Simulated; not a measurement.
**GaSiC (doublet): geometry optimisation**

Where does this start of GaSiC (doublet) end when it is relaxed?

Method: UKS PBE0/def2-TZVP; program: unnamed code, Gaussian basis.

**1. Starting geometry**

3 atoms, charge 0, spin multiplicity 2.

Atoms are counted from 1 here; the program's logs count them from 0.

Bond lengths: C1–Ga2 1.898 Å, Ga2–Si3 2.463 Å. Angles: C1–Ga2–Si3 135.3°.

The start was built by rule and, where that kept it together, relaxed with GFN2-xTB. Sticks and bond lists go by distance. No spin-orbit coupling is included. 

**2. Relaxation**

in.yaml reads:

```yaml
crystal:
  periodic: [false, false, false]
  atoms:
    - {symbol: C, position_ang: [-2.120719, -0.520511, -0.004992]}
    - {symbol: Ga, position_ang: [-0.407557, 0.296514, 0.002404]}
    - {symbol: Si, position_ang: [1.918691, -0.513509, -0.003832]}
basis:
  gaussian: {orbitals: def2-TZVP}
magnetization: {spin_polarized: true, initial_magnetization: 1}
hamiltonian: {xc: pbe0}
relax: {f_tol: 0.004, max_steps: 80}
```

On the command line:

```sh
$ dft run in.yaml --threads 1 --pin off --events-out ev --progress --plain --max-ram 2176MiB
```

The log of the run, shortened:

```text
Functional definition: PBE0
  name "PBE0"
  cite "Adamo & Barone, J. Chem. Phys. 110, 6158 (1999) doi:10.1063/1.478522"
  cite "Perdew, Burke & Ernzerhof, Phys. Rev. Lett. 77, 3865 (1996) doi:10.1103/PhysRevLett.77.3865"
  parent pbe
[...]
861 factors; their error is unknown
[...]
mean field -61274.13636735 eV, -2251.7829783988 hartree, gradient 1.5e-5 eV, S^2 2.477906; 14 other end points of the search recorded, 0 dependent functions left out
[...]
reference -61274.13639277 eV, -2251.7829793328 hartree; 26, 25 occupied and 90, 91 virtual orbitals, 861 factors
relax step   1: F+E_penalty+E_count = -61274.13636735 eV  Δ(F+E_penalty+E_count) = +0.000e0 eV  max|allowed force component| = 1.096e0 eV/Å  Δτ_max = 0.0000 Å  (818 SCF iters, accepted)
[...]
relax step   4: F+E_penalty+E_count = -61274.37243249 eV  Δ(F+E_penalty+E_count) = -4.822e-2 eV  max|allowed force component| = 6.114e-2 eV/Å  Δτ_max = 0.2000 Å  (166 SCF iters, accepted)
[...]
relax step   5: F+E_penalty+E_count = -61274.37427529 eV  Δ(F+E_penalty+E_count) = -1.843e-3 eV  max|allowed force component| = 3.542e-3 eV/Å  Δτ_max = 0.0513 Å  (105 SCF iters, accepted)
861 factors; their error is unknown
[...]
mean field -61274.37427529 eV, -2251.7917213544 hartree, gradient 1.5e-5 eV, S^2 2.498185; 11 other end points of the search recorded, 0 dependent functions left out
[...]
reference -61274.37430060 eV, -2251.7917222844 hartree; 26, 25 occupied and 90, 91 virtual orbitals, 861 factors
Total energy: -61274.37430060 eV, -2251.7917222844 hartree
Atom 0 at    -2.236502    -0.234568    -0.002598 Å, force     0.001834     0.000022     0.000001 eV/Å
Atom 1 at    -0.336769    -0.245001    -0.002169 Å, force    -0.003542    -0.000039    -0.000001 eV/Å
Atom 2 at     1.963686    -0.257937    -0.001652 Å, force     0.001708     0.000017     0.000001 eV/Å
Dipole moment:     0.130878    -0.000692     0.000030 e Å
```

Run time: 3.6 min. Hardware: 1 thread of Arm Neoverse V1, shared host; peak memory 0.41 GiB.

Relaxation path:

```
step  energy from step 1 (eV)  largest force component (eV/Å)
   1                   0.0000                          1.0955
   2                  -0.1155                          0.3747
   3                  -0.1878                          0.5827
   4                  -0.2361                          0.0611
   5                  -0.2379                          0.0035
```

Distances of close pairs at the start and the end, largest changes first:

```
   bond  before (Å)  after (Å)  change (Å)
Ga2–Si3       2.463      2.300      -0.163
 C1–Ga2       1.898      1.900      +0.002
```

Mulliken charges at the end point, from the report:

```
atom  value (e)
  C1      -0.22
 Ga2       0.28
 Si3      -0.05
```

At the end: Bond lengths: C1–Ga2 1.900 Å, Ga2–Si3 2.300 Å. Angles: C1–Ga2–Si3 180.0°.

**3. Outcome**

| quantity | value |
| --- | --- |
| steps | 5 |
| energy gained | 0.238 eV |
| shift from the start (rms) | 0.392 Å |
| total energy | -61274.3743 eV |
| dipole moment | 0.63 D |
| ⟨S²⟩ | 2.498 |

In words: The bonds of the start are those of the end. Ga2–Si3 went from 2.463 to 2.300 Å. The determinant is spin-contaminated (excess 1.75). No vibrations were run, so this is a stationary point, not a proven minimum, and this spin need not be the ground state's.
